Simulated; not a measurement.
# C7H5N: geometry

Wanted for C7H5N: geometry.

Method: the levels named in each step.

**1. The starting structure**

Bond lengths: N1–C2 1.146 Å, C2–C3 1.414 Å, C3–C4 1.394 Å, C4–C5 1.382 Å, C5–C6 1.387 Å, C6–C7 1.386 Å, C3–C8 1.396 Å, C7–C8 1.382 Å, C4–H9 1.080 Å, C5–H10 1.080 Å, C6–H11 1.080 Å, C7–H12 1.080 Å, C8–H13 1.080 Å. Angles (14 of 19 angles, heavy atoms first): N1–C2–C3 179.8°, C2–C3–C4 119.9°, C2–C3–C8 119.8°, C4–C3–C8 120.3°, C3–C4–C5 119.6°, C4–C5–C6 120.2°, C5–C6–C7 120.3°, C6–C7–C8 120.2°, C3–C8–C7 119.5°, C3–C4–H9 119.6°, C5–C4–H9 120.8°, C4–C5–H10 119.8°, C6–C5–H10 120.1°, C5–C6–H11 119.9°.

As a file:

```xyz
13

N     3.0608    0.5366    0.0319
C     1.9316    0.3388    0.0248
C     0.5385    0.0948    0.0110
C    -0.3550    1.1623    0.0917
C    -1.7145    0.9164    0.0759
C    -2.1863   -0.3836   -0.0310
C    -1.2986   -1.4443   -0.1127
C     0.0635   -1.2133   -0.0953
H     0.0243    2.1704    0.1693
H    -2.4089    1.7405    0.1438
H    -3.2496   -0.5700   -0.0501
H    -1.6697   -2.4551   -0.1936
H     0.7646   -2.0322   -0.1597
```

**2. A rough first relaxation, PBE-D4/def2-SVP**

Input file input.yaml:

```yaml
crystal:
  periodic: [false, false, false]
  atoms:
    - { symbol: "N", position_ang: [3.06084, 0.53656, 0.03186] }
    - { symbol: C, position_ang: [1.93163, 0.33878, 0.02478] }
    - { symbol: C, position_ang: [0.53848, 0.09484, 0.01102] }
    - { symbol: C, position_ang: [-0.35497, 1.16225, 0.09171] }
    - { symbol: C, position_ang: [-1.71453, 0.91641, 0.07589] }
    - { symbol: C, position_ang: [-2.18631, -0.38363, -0.03104] }
    - { symbol: C, position_ang: [-1.29859, -1.44434, -0.11268] }
    - { symbol: C, position_ang: [0.06354, -1.21331, -0.09526] }
    - { symbol: H, position_ang: [0.02426, 2.17044, 0.16933] }
    - { symbol: H, position_ang: [-2.40894, 1.74051, 0.14382] }
    - { symbol: H, position_ang: [-3.24959, -0.57001, -0.05013] }
    - { symbol: H, position_ang: [-1.66968, -2.45514, -0.19362] }
    - { symbol: H, position_ang: [0.76464, -2.03222, -0.1597] }
basis:
  gaussian: { orbitals: def2-SVP }
hamiltonian:
  xc: pbe
  dispersion: d4
relax:
  f_tol: 0.03
  max_steps: 200
```

Run with:

```
$ dft run input.yaml --threads 4 --pin off --max-ram 10240MiB --backend cpu --events-out ev --progress --plain --runs-dir out
```

The runs that follow: Relaxation, PBE0-D4/def2-TZVP.

Before running it: what results should come out? Wanted: N1–C2 at PBE0-D4/def2-TZVP; C2–C3 at PBE0-D4/def2-TZVP; C3–C4 at PBE0-D4/def2-TZVP.

As calculated:

| quantity | value |
| --- | --- |
| N1–C2 at PBE0-D4/def2-TZVP | 1.152 Å |
| C2–C3 at PBE0-D4/def2-TZVP | 1.427 Å |
| C3–C4 at PBE0-D4/def2-TZVP | 1.395 Å |

In words: Measured dipole moment of C7H5N: 4.515 D (NIST CCCBDB Release 22 (SRD 101), experimental dipoles). This calculation gives 4.69 D (+4.0 %). That is PBE0-D4/def2-TZVP.

**Sources of the measured values.**

NIST CCCBDB Release 22 (SRD 101), experimental dipoles reports, for the gas of C7H5N: dipole moment 4.515 D.

Of two timed runs behind this (inputs of 13 atoms), the shorter took 7.1 s of wall time and the longer 27 s, on 4 threads of Intel Xeon Platinum 8488C (Sapphire Rapids). Of these: PBE0-D4/def2-TZVP relaxation, 27 s. The hosts were shared with other jobs. The program was a development build.
